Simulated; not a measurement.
# Sb: what a guessed cell relaxes into, part 3 of 3

The task: take a trial cell of Sb to zero force and stress.

DFT PBE, scalar-relativistic, plane waves, PAW. The steps go on from the part before.

**4. Full relaxation**

The end of the coarse run is made exact in the group found at a tolerance of 0.06 Å and reduced to its primitive cell, now 1 atoms.

File input.yaml:

```yaml
crystal:
  lattice:
    - [-1.8953537865, 1.8953537865, 1.8953537865]
    - [1.8953537865, -1.8953537865, 1.8953537865]
    - [1.8953537865, 1.8953537865, -1.8953537865]
  atoms:
    - { symbol: Sb, position: [0.0, 0.0, 0.0] }
basis:
  ecutwfc: 420
kpoints:
  mp_grid: { grid: [20, 20, 20] }
hamiltonian:
  xc: pbe
scf:
  occupations: { method: gaussian, width: 0.1 }
output:
  forces: true
  stress: true
  eigenvalues: true
  write_density: true
  write_potential: true
  elf: true
  volumetric_format: npy
relax:
  adjacent_minimum: "off"
  f_tol: 0.01
  max_steps: 80
  cell: { stress_tol: 0.05 }
```

Launch:

```sh
$ dft run input.yaml --threads 1 --pin off --max-ram 2560MiB --backend cpu --events-out ev --progress --plain --runs-dir out
```

Standard output, shortened:

```text
Warning: RAYON_NUM_THREADS=1 ignored (pool sized by the plan → 1); use --threads N
[...]
Pseudopotentials: kind: paw
Pseudopotential: Sb, paw, valence charge 15, recommended cutoff 420 eV (normal), Sb.paw
Functional definition: PBE
[...]
Crystal: 1 atoms, lattice volume = 27.235 Å³
Basis set: ecut = 420 eV, 555 PW (Γ), exchange–correlation on 48×48×48 points (8 copies of the dense FFT grid, shifted against one another)
[...]
--- Relaxed structure (1 steps of the walk, 1 accepted, 1 SCFs on fresh bases) ---
  F+E_penalty+E_count = -6484.25538137 eV   max|allowed force component| = 0.000e0 eV/Å   (the final SCF, on the basis selected at the relaxed cell)
  cell:  # Å, volume = 27.2352 Å³
    - [-1.8953537865, 1.8953537865, 1.8953537865]
    - [1.8953537865, -1.8953537865, 1.8953537865]
    - [1.8953537865, 1.8953537865, -1.8953537865]
  atoms:
    - { symbol: Sb, position: [0.0, 0.0, 0.0] }
```

It took 19 s on 1 thread of Arm Neoverse N1, shared host; peak memory 0.37 GiB.

The steps of the relaxation:

| step | energy from step 1 (eV/cell) | largest force component (eV/Å) | pressure (GPa) | volume (Å³) |
| --- | --- | --- | --- | --- |
| 1 | 0.0000 | 0.0000 | 0.02 | 27.24 |
| 2 | 0.0000 | 0.0000 | 0.02 | 27.24 |

Step 1 is the start. Step 2 repeats the geometry before it on a plane-wave basis chosen anew for that cell, so its energy need not be comparable with the rows above.

Lengths and angles in the start's conventional setting:

|  | before | after | change |
| --- | --- | --- | --- |
| a (Å) | 3.791 | 3.791 | 0.0 % |
| b (Å) | 3.791 | 3.791 | 0.0 % |
| c (Å) | 3.791 | 3.791 | 0.0 % |
| volume (Å³/atom) | 27.24 | 27.24 | 0.0 % |
| shortest distance (Å) | 3.283 | 3.283 | 0.0 % |
| space group (0.01 Å) | Im-3m | Im-3m | same |

Forces and stress were held to the start's 48 operations: a distortion of lower symmetry was not tested.

The maps below are laid out on this run's own conventional cell (a, b, c = 3.791, 3.791, 3.791 Å).

Density in a lattice plane of the grid's cell (edges 3.79 and 3.79 Å, at 0.000 of the third edge), which holds Sb.

Ten even steps from ' ' (0.09 e/Å³) to '@' (23.08 e/Å³):
```
%%**==::..                              ..::==**
==--::..                                  ..::--
......                                      ....
                                                
                                                
                                                
                                                
                                                
                                                
                                                
                                                
                                                
                                                
                                                
                                                
                                                
......                                      ....
==--::..                                  ..::--
%%**==::..                              ..::==**
@@%%++::..                              ..::++%%
```
Columns run along the first of these edges and rows up along the second, over one cell in 24 and 20 even steps from the bottom left corner. Atoms in the plane (fractional): Sb at (0.00, 0.00).

ELF in the same plane.

Ten even steps from '0' (0.00) to '9' (0.45):
```
000147889753235798874100
001357899753235799875310
234678898743234789887643
667788998643234689988776
888899986533233568999888
889999865433233456899998
999887654333233345678899
666554433332223333445566
333333333222222233333333
222222222222222222222222
333333333222222233333333
666554433332223333445566
999887654333233345678899
889999865433233456899998
888899986533233568999888
667788998643234689988776
234678898743234789887643
001357899753235799875310
000147889753235798874100
000136889753235798863100
```
Columns run along the first of these edges and rows up along the second, over one cell in 24 and 20 even steps from the bottom left corner. Atoms in the plane (fractional): Sb at (0.00, 0.00).

Both are smooth fields of the valence electrons: close to the nuclei they are not physical.

Maxima of ELF outside the ion cores: 0.48 on the Sb–Sb line, 1.3 Å from Sb.

**5. Changing settings: starting moments, ecutwfc 450 eV, occupations.method methfessel_paxton, occupations.width 0.2, spin_polarized true**

File input.yaml:

```yaml
crystal:
  lattice:
    - [-1.8953537865, 1.8953537865, 1.8953537865]
    - [1.8953537865, -1.8953537865, 1.8953537865]
    - [1.8953537865, 1.8953537865, -1.8953537865]
  atoms:
    - { symbol: Sb, position: [0.0, 0.0, 0.0], spin: 3.0 }
basis:
  ecutwfc: "450 eV"
kpoints:
  mp_grid: { grid: [20, 20, 20] }
hamiltonian:
  xc: pbe
scf:
  occupations: { method: methfessel_paxton, width: 0.2 }
output:
  forces: true
  eigenvalues: true
  stress: true
magnetization:
  spin_polarized: true
```

Launch:

```sh
$ dft run input.yaml --threads 1 --pin off --max-ram 2560MiB --backend cpu --events-out ev --progress --plain --runs-dir out
```

Standard output, shortened:

```text
Warning: RAYON_NUM_THREADS=1 ignored (pool sized by the plan → 1); use --threads N
[...]
Pseudopotentials: kind: paw
Pseudopotential: Sb, paw, valence charge 15, recommended cutoff 420 eV (normal), Sb.paw
Functional definition: PBE
[...]
Crystal: 1 atoms, lattice volume = 27.235 Å³
Basis set: ecut = 450 eV, 603 PW (Γ), exchange–correlation on 48×48×48 points (8 copies of the dense FFT grid, shifted against one another)
Bands: 13, of which v1, the nominal top of the filled ones, is band 8 counted from 1 (7 counted from 0)
Symmetry: 48 space group operations
[...]
WARN: the starting moments were not kept: the SCF closed with an absolute magnetisation of 1.1e-6 μB, where they sum to 3 μB in size (1 site). That is at most 0.1 of that sum. Measured as dr2_m measures the in/out step, that magnetisation stands 1.5e-13 eV from none, at or under the [...]
Free energy (F): -6484.254737 eV
[...]
E sigma→0 (E₀):  -6484.254371 eV
Entropy (-TS):   -0.001461 eV (-1.461 meV/atom)
Fermi energy:    11.417648 eV
[...]
--- Forces (eV/Å), atoms counted from 1 ---
  atom   1  Sb    -0.00000000    -0.00000000     0.00000000
[...]
--- Stress (GPa, compression-positive) ---
        0.007785       0.000000       0.000000
        0.000000       0.007785       0.000000
       -0.000000      -0.000000       0.007785
  P = ⅓ Tr σ = 0.0078 GPa (0.078 kbar)
--- Band table (eV; the first three rows and the last of 512) ---
  k-point 0 ↑: bands = ["-17.8344", "-17.8344", "-17.8344", "-17.7675", "-17.7675", "-1.3345", "16.8197", "16.8197", "16.8197", "22.5947", "22.5947", "22.5947", "23.1155"]
[...]
```

Wall time 25 s (1 thread of Arm Neoverse N1, shared host); peak memory 0.41 GiB.

```tsv
run	ending	energy change	pressure (GPa)	gap (eV)	force (eV/Å)	cycles	time
step 4	converged	0	0.0	0.00	0.00	-	19 s
variant	converged	-1.0 meV/atom (σ→0)	0.0	0.00	0.00	13	25 s
```

Changing the spin polarisation, cutoff and smearing moves the energy by -1.0 meV/atom (σ→0 values).

**6. Summary of results**

The summary covers parts 1 to 3. Changes of volume or cell count from the first structure of part 1.

| quantity | value |
| --- | --- |
| symmetry at the end (tolerance 0.05 Å) | space group Im-3m (No. 229) |
| conventional cell | a = 3.791 Å, b = 3.791 Å, c = 3.791 Å, α = 90.00°, β = 90.00°, γ = 90.00° |
| volume | 27.24 Å³/atom |
| energy over the standard state | +0.23 eV/atom |
| gap on the mesh | none (metal) |

What this shows: The symmetry goes from space group P4/mmm (No. 123) to space group Im-3m (No. 229), and the volume per atom shrinks by 9.1 % from the first guess. It lies above the element's standard state, so it is metastable at best. No finished test with a distortion of lower symmetry is shown, so the end may be a saddle point. Spin-orbit coupling is left out for Sb.
